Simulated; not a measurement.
**C2H6BNS: one molecule under many settings**

How do the results and run time of C2H6BNS respond when the settings are drawn wide?

Program: an electronic-structure code, Gaussian basis. Level of theory: the settings change from run to run. These are calculated values, not measurements.

**1. The geometry**

The geometry comes from an earlier relaxation with PBE0-D4 in a triple-zeta def2 set; it is a stationary point, not always the lowest conformer.

11 atoms, charge 0, spin multiplicity 1.

Atoms are counted from 1 here; the program's logs count them from 0.

Bond lengths: N1–C2 1.329 Å, N1–H6 1.005 Å, N1–H7 1.006 Å, C2–B3 1.536 Å, C2–H8 1.086 Å, B3–C4 1.563 Å, B3–S5 1.952 Å, B3–H9 1.197 Å, C4–S5 1.816 Å, C4–H10 1.085 Å, C4–H11 1.087 Å. Angles: C2–N1–H6 122.1°, C2–N1–H7 119.3°, H6–N1–H7 116.9°, N1–C2–B3 124.9°, N1–C2–H8 114.2°, B3–C2–H8 120.9°, C2–B3–C4 110.7°, C2–B3–S5 83.3°, C2–B3–H9 122.7°, C4–B3–S5 61.0°, C4–B3–H9 126.6°, S5–B3–H9 121.3°, B3–C4–S5 70.1°, B3–C4–H10 117.0°, B3–C4–H11 122.7°, S5–C4–H10 112.5°, S5–C4–H11 113.2°, H10–C4–H11 113.3° and more.

**2. wB97/6-31++G****

Set apart from the defaults: a point charge of 1.00 e beside it.

File in.yaml:

```yaml
crystal:
  periodic: [false, false, false]
  atoms:
    - {symbol: N, position_ang: [-1.412914, 1.107090, 0.851281]}
    - {symbol: C, position_ang: [-0.760543, 0.100486, 0.280213]}
    - {symbol: B, position_ang: [0.765478, -0.074041, 0.286746]}
    - {symbol: C, position_ang: [1.200822, -1.168722, -0.739927]}
    - {symbol: S, position_ang: [0.585687, 0.294784, -1.621734]}
    - {symbol: H, position_ang: [-2.382869, 1.290769, 0.662822]}
    - {symbol: H, position_ang: [-0.891394, 1.835922, 1.309221]}
    - {symbol: H, position_ang: [-1.405151, -0.642173, -0.181305]}
    - {symbol: H, position_ang: [1.487877, 0.580572, 0.981482]}
    - {symbol: H, position_ang: [2.266794, -1.319139, -0.878585]}
    - {symbol: H, position_ang: [0.611813, -2.062647, -0.929416]}
basis:
  gaussian: {orbitals: "6-31++G**", point_charges: [{charge: 1.00, position_ang: [6.667, 0.691, 0.024]}]}
hamiltonian: {xc: {name: wB97}}
output: {forces: true}
```

Run with:

```sh
dft run in.yaml --threads 4 --pin off --events-out ev --progress --plain --max-ram 10444MiB
```

The log of the run:

```text
Functional definition: wB97
  name "wB97"
  cite "Chai & Head-Gordon, J. Chem. Phys. 128, 084106 (2008) doi:10.1063/1.2834918"
  cite "Becke, J. Chem. Phys. 107, 8554 (1997) doi:10.1063/1.475007"
  parameter omega = 0.4/bohr
  parameter cx1 = 1.13116
  parameter cx2 = -2.74915
  parameter cx3 = 12.0900
  parameter cx4 = -5.71642
  parameter css1 = -2.55352
  parameter css2 = 11.8926
  parameter css3 = -26.9452
  parameter css4 = 17.0927
  parameter cos1 = 3.99051
  parameter cos2 = -17.0066
  parameter cos3 = 1.07292
  parameter cos4 = 8.88211
  # The coefficients of nought are those of the uniform gas.
  exchange = spin_sum(e_x_unif_sr(omega)*poly(b97_u_x, 1, cx1, cx2, cx3, cx4)) + exact_x_lr(omega)
  correlation = spin_sum(e_c_pw_same_spin*poly(b97_u_same, 1, css1, css2, css3, css4))
      + integral(e_c_pw_opposite_spin*poly(b97_u_opposite, 1, cos1, cos2, cos3, cos4))
1376 factors; their error is unknown
487 factors; integrals over basis functions are off by at most 2.3e-5 eV
mean field evaluation 1: about -15167.6507 eV, gradient 4.4e1 eV
mean field evaluation 2: about -15169.7600 eV, gradient 3.4e1 eV
mean field evaluation 4: about -15172.2961 eV, gradient 1.6e0 eV
mean field evaluation 8: about -15172.3105 eV, gradient 1.5e-1 eV
mean field evaluation 16: about -15172.2274 eV, gradient 6.1e-4 eV
mean field -15172.22738608 eV, -557.5690723335 hartree, gradient 6.0e-5 eV, S^2 0.000000; 0 other end points of the search recorded, 0 dependent functions left out
the calculation of the forces begins
reference -15172.22736139 eV, -557.5690714261 hartree; 23, 23 occupied and 112, 112 virtual orbitals, 1376 factors
Total energy: -15172.22736139 eV, -557.5690714261 hartree
Atom 0 at    -1.412914     1.107090     0.851281 Å, force     0.067768     0.019449    -0.087966 eV/Å
Atom 1 at    -0.760543     0.100486     0.280213 Å, force    -0.227176    -0.067049     0.217295 eV/Å
Atom 2 at     0.765478    -0.074041     0.286746 Å, force     0.133952     0.036400    -0.287682 eV/Å
Atom 3 at     1.200822    -1.168722    -0.739927 Å, force    -0.049375     0.037962    -0.094445 eV/Å
Atom 4 at     0.585687     0.294784    -1.621734 Å, force     0.186444     0.039164     0.145114 eV/Å
Atom 5 at    -2.382869     1.290769     0.662822 Å, force    -0.237125     0.018130    -0.010933 eV/Å
Atom 6 at    -0.891394     1.835922     1.309221 Å, force     0.071928     0.147657     0.131301 eV/Å
Atom 7 at    -1.405151    -0.642173    -0.181305 Å, force    -0.116666    -0.097783    -0.074913 eV/Å
Atom 8 at     1.487877     0.580572     0.981482 Å, force     0.113444     0.124096     0.119948 eV/Å
Atom 9 at     2.266794    -1.319139    -0.878585 Å, force     0.163377    -0.116101    -0.029654 eV/Å
Atom 10 at     0.611813    -2.062647    -0.929416 Å, force    -0.030284    -0.141734    -0.011572 eV/Å
Dipole moment:    -0.965883     0.161490     0.459004 e Å
```

Wall time 2.9 s (4 threads, shared host); peak memory 0.3 GiB.

Largest force 0.321 eV/Å, dipole 5.19 D.

**3. r2SCAN50/def2-SVPD**

Set apart from the defaults: multiplicity 3, D3(BJ) with three-body dispersion, relativity set to scalar.

Edit in.yaml of step 2 so:

```diff
@@ -15,4 +15,4 @@
 basis:
-  gaussian: {orbitals: "6-31++G**", point_charges: [{charge: 1.00, position_ang: [6.667, 0.691, 0.024]}]}
-hamiltonian: {xc: {name: wB97}}
-output: {forces: true}
+  gaussian: {orbitals: def2-SVPD}
+magnetization: {spin_polarized: true, initial_magnetization: 2}
+hamiltonian: {xc: {name: r2SCAN50}, dispersion: d3bjatm, pseudopotentials: {relativity: scalar}}
```

Launched as before.

The log of the run:

```text
Functional definition: r2SCAN50
  name "r2SCAN50"
  cite "Bursch, Neugebauer, Ehlert & Grimme, J. Chem. Phys. 156, 134105 (2022) doi:10.1063/5.0086040"
  cite "Furness, Kaplan, Ning, Perdew & Sun, J. Phys. Chem. Lett. 11, 8208 (2020) doi:10.1021/acs.jpclett.0c02405"
  cite "Furness, Kaplan, Ning, Perdew & Sun, J. Phys. Chem. Lett. 11, 9248 (2020) doi:10.1021/acs.jpclett.0c03077"
  parent r2scan
  parameter a = 0.5
  parameter k0 = 0.174
  parameter k1 = 0.065
  parameter a1 = 4.9479
  exchange = (1 - a)*r2scan_x(k0 = k0, k1 = k1, a1 = a1) + a*exact_x
  correlation = r2scan_c
1475 factors; their error is unknown
mean field evaluation 1: about -15181.1600 eV, gradient 3.4e1 eV
mean field evaluation 2: about -15179.8562 eV, gradient 3.7e1 eV
mean field evaluation 4: about -15187.1672 eV, gradient 2.1e0 eV
mean field evaluation 8: about -15187.2215 eV, gradient 2.5e-1 eV
mean field evaluation 16: about -15187.4126 eV, gradient 1.0e-2 eV
mean field evaluation 32: about -15187.2888 eV, gradient 1.4e0 eV
mean field -15187.41258479 eV, -558.1271180929 hartree, gradient 3.6e-5 eV, S^2 2.018474; 2 other end points of the search recorded, 0 dependent functions left out
reference -15187.41260105 eV, -558.1271186905 hartree; 24, 22 occupied and 131, 133 virtual orbitals, 1475 factors
Total energy: -15187.49962482 eV, -558.1303167551 hartree
Relativity: scalar
```

Run time: 6 s. Hardware: 4 threads, shared host; peak memory 0.59 GiB.

⟨S²⟩ 2.018.

**4. revPBE0/def2-mTZVPP**

This run has charge -1, multiplicity 2, high accuracy, the search for lower states set to full.

Edit in.yaml of step 3 so:

```diff
@@ -15,4 +15,8 @@
 basis:
-  gaussian: {orbitals: def2-SVPD}
-magnetization: {spin_polarized: true, initial_magnetization: 2}
-hamiltonian: {xc: {name: r2SCAN50}, dispersion: d3bjatm, pseudopotentials: {relativity: scalar}}
+  gaussian: {orbitals: def2-mTZVPP}
+total_charge: -1
+magnetization: {spin_polarized: true, initial_magnetization: 1}
+hamiltonian: {xc: {name: revPBE0}}
+accuracy: high
+scf: {lower_state_search: full}
+output: {forces: true}
```

The command is unchanged.

The log of the run:

```text
Functional definition: revPBE0
  name "revPBE0"
  cite "Zhang & Yang, Phys. Rev. Lett. 80, 890 (1998) doi:10.1103/PhysRevLett.80.890"
  cite "Adamo & Barone, J. Chem. Phys. 110, 6158 (1999) doi:10.1063/1.478522"
  cite "Perdew, Burke & Ernzerhof, Phys. Rev. Lett. 77, 3865 (1996) doi:10.1103/PhysRevLett.77.3865"
  parameter a = 0.25
  parameter kappa = 1.245
  parameter beta = 0.06672455060314922
  exchange = (1 - a)*pbe_x(kappa = kappa, mu = beta*pi^2/3) + a*exact_x
  correlation = pbe_c(beta = beta)
2999 factors; integrals over basis functions are off by at most 6.5e-9 eV
mean field evaluation 1: about -15165.2108 eV, gradient 3.2e1 eV
mean field evaluation 2: about -15165.2365 eV, gradient 3.2e1 eV
mean field evaluation 4: about -15170.0674 eV, gradient 4.6e0 eV
mean field evaluation 8: about -15170.2060 eV, gradient 2.3e-1 eV
mean field evaluation 16: about -15170.2069 eV, gradient 9.5e-4 eV
mean field evaluation 32: about -15170.2069 eV, gradient 1.5e-8 eV
mean field evaluation 64: about -15170.2069 eV, gradient 1.1e-6 eV
mean field evaluation 96: about -15170.2069 eV, gradient 4.5e-6 eV
mean field evaluation 128: about -15170.2069 eV, gradient 5.5e-6 eV
mean field -15170.20687487 eV, -557.4948199160 hartree, gradient 1.5e-8 eV, S^2 0.758196; 3 other end points of the search recorded, 0 dependent functions left out
the calculation of the forces begins
reference -15170.20687840 eV, -557.4948200458 hartree; 24, 23 occupied and 114, 115 virtual orbitals, 2999 factors
Total energy: -15170.20687840 eV, -557.4948200458 hartree
Atom 0 at    -1.412914     1.107090     0.851281 Å, force    -1.771697     2.721596     1.676169 eV/Å
Atom 1 at    -0.760543     0.100486     0.280213 Å, force     0.822577    -3.660960     1.332568 eV/Å
Atom 2 at     0.765478    -0.074041     0.286746 Å, force    -1.294675    -0.046602     0.260694 eV/Å
Atom 3 at     1.200822    -1.168722    -0.739927 Å, force     0.150698    -0.184358     0.316745 eV/Å
Atom 4 at     0.585687     0.294784    -1.621734 Å, force     1.730683     1.068441    -3.347104 eV/Å
Atom 5 at    -2.382869     1.290769     0.662822 Å, force     0.157001     0.217377    -0.115066 eV/Å
Atom 6 at    -0.891394     1.835922     1.309221 Å, force    -0.168187     0.031035    -0.179877 eV/Å
Atom 7 at    -1.405151    -0.642173    -0.181305 Å, force    -0.003568    -0.007511    -0.019919 eV/Å
Atom 8 at     1.487877     0.580572     0.981482 Å, force     0.324942     0.130912     0.141642 eV/Å
Atom 9 at     2.266794    -1.319139    -0.878585 Å, force     0.100219    -0.120514    -0.167947 eV/Å
Atom 10 at     0.611813    -2.062647    -0.929416 Å, force    -0.047993    -0.149417     0.102094 eV/Å
Dipole moment:    -0.503582     0.132923     0.204175 e Å
```

Wall time 15 s (4 threads, shared host); peak memory 0.87 GiB.

Largest force 3.982 eV/Å, ⟨S²⟩ 0.758.

**5. B3LYP5/pcseg-2**

Set apart from the defaults: finite nuclei, high accuracy, the search for lower states set to light.

Edit in.yaml of step 4 so:

```diff
@@ -15,8 +15,6 @@
 basis:
-  gaussian: {orbitals: def2-mTZVPP}
-total_charge: -1
-magnetization: {spin_polarized: true, initial_magnetization: 1}
-hamiltonian: {xc: {name: revPBE0}}
+  gaussian: {orbitals: pcseg-2, nuclear_model: gaussian}
+hamiltonian: {xc: {name: B3LYP5}}
 accuracy: high
-scf: {lower_state_search: full}
+scf: {lower_state_search: light}
 output: {forces: true}
```

Same command.

The log of the run:

```text
Functional definition: B3LYP5
  name "B3LYP5"
  cite "Stephens, Devlin, Chabalowski & Frisch, J. Phys. Chem. 98, 11623 (1994) doi:10.1021/j100096a001"
  cite "Becke, Phys. Rev. A 38, 3098 (1988) doi:10.1103/PhysRevA.38.3098"
  cite "Lee, Yang & Parr, Phys. Rev. B 37, 785 (1988) doi:10.1103/PhysRevB.37.785"
  cite "Vosko, Wilk & Nusair, Can. J. Phys. 58, 1200 (1980) doi:10.1139/p80-159"
  parameter a0 = 0.2
  parameter ax = 0.72
  parameter ac = 0.81
  exchange = (1 - a0 - ax)*slater_x + ax*b88_x + a0*exact_x
  correlation = (1 - ac)*vwn5_c + ac*lyp_c
4396 factors; integrals over basis functions are off by at most 2.3e-8 eV
mean field evaluation 1: about -15155.6672 eV, gradient 8.3e1 eV
mean field evaluation 2: about -15128.0218 eV, gradient 1.3e2 eV
mean field evaluation 4: about -15170.9742 eV, gradient 1.2e1 eV
mean field evaluation 8: about -15171.5725 eV, gradient 1.1e0 eV
mean field evaluation 16: about -15171.5752 eV, gradient 2.2e-4 eV
mean field -15171.57516925 eV, -557.5451038069 hartree, gradient 4.7e-8 eV, S^2 0.000000; 0 other end points of the search recorded, 0 dependent functions left out
the calculation of the forces begins
reference -15171.57521395 eV, -557.5451054497 hartree; 23, 23 occupied and 215, 215 virtual orbitals, 4396 factors
Total energy: -15171.57521395 eV, -557.5451054497 hartree
Atom 0 at    -1.412914     1.107090     0.851281 Å, force    -0.150754     0.215887     0.137831 eV/Å
Atom 1 at    -0.760543     0.100486     0.280213 Å, force     0.005260    -0.301892    -0.008328 eV/Å
Atom 2 at     0.765478    -0.074041     0.286746 Å, force     0.059506    -0.013290     0.281101 eV/Å
Atom 3 at     1.200822    -1.168722    -0.739927 Å, force     0.181628    -0.293697     0.131040 eV/Å
Atom 4 at     0.585687     0.294784    -1.621734 Å, force     0.000211     0.341354    -0.615922 eV/Å
Atom 5 at    -2.382869     1.290769     0.662822 Å, force    -0.017628     0.023455     0.015430 eV/Å
Atom 6 at    -0.891394     1.835922     1.309221 Å, force    -0.029328     0.028481     0.017398 eV/Å
Atom 7 at    -1.405151    -0.642173    -0.181305 Å, force     0.034083     0.068369     0.069768 eV/Å
Atom 8 at     1.487877     0.580572     0.981482 Å, force    -0.078248    -0.074770    -0.056906 eV/Å
Atom 9 at     2.266794    -1.319139    -0.878585 Å, force    -0.069344    -0.027486     0.010504 eV/Å
Atom 10 at     0.611813    -2.062647    -0.929416 Å, force     0.064615     0.033589     0.018084 eV/Å
Dipole moment:    -0.691831     0.166328     0.381020 e Å
```

It took 14 s on 4 threads, shared host; peak memory 1.7 GiB.

Largest force 0.704 eV/Å, dipole 3.88 D.

**6. wB97/ANO-RCC-VTZP**

Options: high accuracy.

Edit in.yaml of step 5 so:

```diff
@@ -15,6 +15,5 @@
 basis:
-  gaussian: {orbitals: pcseg-2, nuclear_model: gaussian}
-hamiltonian: {xc: {name: B3LYP5}}
+  gaussian: {orbitals: ANO-RCC-VTZP}
+hamiltonian: {xc: {name: wB97}}
 accuracy: high
-scf: {lower_state_search: light}
 output: {forces: true}
```

Same command.

The log of the run:

```text
Functional definition: wB97
  name "wB97"
  cite "Chai & Head-Gordon, J. Chem. Phys. 128, 084106 (2008) doi:10.1063/1.2834918"
  cite "Becke, J. Chem. Phys. 107, 8554 (1997) doi:10.1063/1.475007"
  parameter omega = 0.4/bohr
  parameter cx1 = 1.13116
  parameter cx2 = -2.74915
  parameter cx3 = 12.0900
  parameter cx4 = -5.71642
  parameter css1 = -2.55352
  parameter css2 = 11.8926
  parameter css3 = -26.9452
  parameter css4 = 17.0927
  parameter cos1 = 3.99051
  parameter cos2 = -17.0066
  parameter cos3 = 1.07292
  parameter cos4 = 8.88211
  # The coefficients of nought are those of the uniform gas.
  exchange = spin_sum(e_x_unif_sr(omega)*poly(b97_u_x, 1, cx1, cx2, cx3, cx4)) + exact_x_lr(omega)
  correlation = spin_sum(e_c_pw_same_spin*poly(b97_u_same, 1, css1, css2, css3, css4))
      + integral(e_c_pw_opposite_spin*poly(b97_u_opposite, 1, cos1, cos2, cos3, cos4))
4585 factors; integrals over basis functions are off by at most 3.7e-9 eV
952 factors; integrals over basis functions are off by at most 1.9e-9 eV
mean field evaluation 1: about -15202.6005 eV, gradient 4.0e1 eV
mean field evaluation 2: about -15204.1255 eV, gradient 3.1e1 eV
mean field evaluation 4: about -15206.1177 eV, gradient 1.6e0 eV
mean field evaluation 8: about -15206.1297 eV, gradient 1.3e-1 eV
mean field evaluation 16: about -15206.1298 eV, gradient 3.5e-4 eV
mean field -15206.12979645 eV, -558.8149629344 hartree, gradient 4.2e-8 eV, S^2 0.000000; 0 other end points of the search recorded, 0 dependent functions left out
the calculation of the forces begins
reference -15206.12979452 eV, -558.8149628638 hartree; 23, 23 occupied and 215, 215 virtual orbitals, 4585 factors
Total energy: -15206.12979452 eV, -558.8149628638 hartree
Relativity: scalar
Atom 0 at    -1.412914     1.107090     0.851281 Å, force    -0.095938     0.197473     0.038065 eV/Å
Atom 1 at    -0.760543     0.100486     0.280213 Å, force    -0.048648    -0.136693    -0.068735 eV/Å
Atom 2 at     0.765478    -0.074041     0.286746 Å, force     0.127198     0.073026    -0.187459 eV/Å
Atom 3 at     1.200822    -1.168722    -0.739927 Å, force     0.014312    -0.000934    -0.157432 eV/Å
Atom 4 at     0.585687     0.294784    -1.621734 Å, force     0.001912    -0.132000     0.354036 eV/Å
Atom 5 at    -2.382869     1.290769     0.662822 Å, force     0.021780    -0.020345    -0.000382 eV/Å
Atom 6 at    -0.891394     1.835922     1.309221 Å, force     0.002408    -0.020099     0.005858 eV/Å
Atom 7 at    -1.405151    -0.642173    -0.181305 Å, force    -0.007147     0.000735    -0.016353 eV/Å
Atom 8 at     1.487877     0.580572     0.981482 Å, force    -0.007346     0.034166     0.021010 eV/Å
Atom 9 at     2.266794    -1.319139    -0.878585 Å, force    -0.011415    -0.009780     0.009851 eV/Å
Atom 10 at     0.611813    -2.062647    -0.929416 Å, force     0.002884     0.014451     0.001540 eV/Å
Dipole moment:    -0.723773     0.165288     0.425392 e Å
```

Wall time 2.5 min (4 threads, shared host); peak memory 2.5 GiB.

Largest force 0.378 eV/Å, dipole 4.11 D.

**7. r2SCANh/def2-SVP**

Set apart from the defaults: density fitting with def2-universal-jkfit, D4 dispersion, the search for lower states set to off.

Edit in.yaml of step 6 so:

```diff
@@ -15,5 +15,5 @@
 basis:
-  gaussian: {orbitals: ANO-RCC-VTZP}
-hamiltonian: {xc: {name: wB97}}
-accuracy: high
+  gaussian: {orbitals: def2-SVP, fitting: {mean_field: def2-universal-jkfit}}
+hamiltonian: {xc: {name: r2SCANh}, dispersion: d4}
+scf: {lower_state_search: off}
 output: {forces: true}
```

Same command.

The log of the run:

```text
Functional definition: r2SCANh
  name "r2SCANh"
  cite "Bursch, Neugebauer, Ehlert & Grimme, J. Chem. Phys. 156, 134105 (2022) doi:10.1063/5.0086040"
  cite "Furness, Kaplan, Ning, Perdew & Sun, J. Phys. Chem. Lett. 11, 8208 (2020) doi:10.1021/acs.jpclett.0c02405"
  cite "Furness, Kaplan, Ning, Perdew & Sun, J. Phys. Chem. Lett. 11, 9248 (2020) doi:10.1021/acs.jpclett.0c03077"
  parent r2scan
  parameter a = 0.1
  parameter k0 = 0.174
  parameter k1 = 0.065
  parameter a1 = 4.9479
  exchange = (1 - a)*r2scan_x(k0 = k0, k1 = k1, a1 = a1) + a*exact_x
  correlation = r2scan_c
these checks for a lower state are left out or cut short: stability, starts, cluster_reference, orbital_swaps, neighbouring_geometries, increment
538 factors; integrals over basis functions are off by at most 2.2e-1 eV
mean field evaluation 1: about -15153.6363 eV, gradient 6.2e1 eV
mean field evaluation 2: about -15140.7504 eV, gradient 9.0e1 eV
mean field evaluation 4: about -15162.9741 eV, gradient 7.5e0 eV
mean field evaluation 8: about -15163.1613 eV, gradient 1.0e-1 eV
mean field evaluation 16: about -15163.1613 eV, gradient 8.2e-6 eV
mean field -15163.16133306 eV, -557.2359010300 hartree, gradient 8.4e-6 eV, S^2 0.000000; 0 other end points of the search recorded, 0 dependent functions left out
the calculation of the forces begins
reference -15163.16134170 eV, -557.2359013477 hartree; 23, 23 occupied and 81, 81 virtual orbitals, 538 factors
Total energy: -15163.22410426 eV, -557.2382078293 hartree
Atom 0 at    -1.412914     1.107090     0.851281 Å, force     0.006966    -0.087333     0.015452 eV/Å
Atom 1 at    -0.760543     0.100486     0.280213 Å, force    -0.020821     0.014814     0.129451 eV/Å
Atom 2 at     0.765478    -0.074041     0.286746 Å, force     0.055124    -0.098461    -0.013694 eV/Å
Atom 3 at     1.200822    -1.168722    -0.739927 Å, force    -0.039905     0.043199     0.136086 eV/Å
Atom 4 at     0.585687     0.294784    -1.621734 Å, force     0.008023     0.229087    -0.311362 eV/Å
Atom 5 at    -2.382869     1.290769     0.662822 Å, force    -0.273201     0.065580    -0.041599 eV/Å
Atom 6 at    -0.891394     1.835922     1.309221 Å, force     0.140793     0.212749     0.132931 eV/Å
Atom 7 at    -1.405151    -0.642173    -0.181305 Å, force    -0.178727    -0.204677    -0.116418 eV/Å
Atom 8 at     1.487877     0.580572     0.981482 Å, force     0.162902     0.139015     0.153612 eV/Å
Atom 9 at     2.266794    -1.319139    -0.878585 Å, force     0.303819    -0.044714    -0.034462 eV/Å
Atom 10 at     0.611813    -2.062647    -0.929416 Å, force    -0.164973    -0.269261    -0.049997 eV/Å
Dipole moment:    -0.722279     0.185780     0.366948 e Å
Checks for a lower state left out: stability, starts, cluster_reference, orbital_swaps, neighbouring_geometries, increment
```

Wall time 0.85 s (4 threads, shared host).

Largest force 0.387 eV/Å, dipole 3.99 D.

(Part 1 of 2 ends here.)
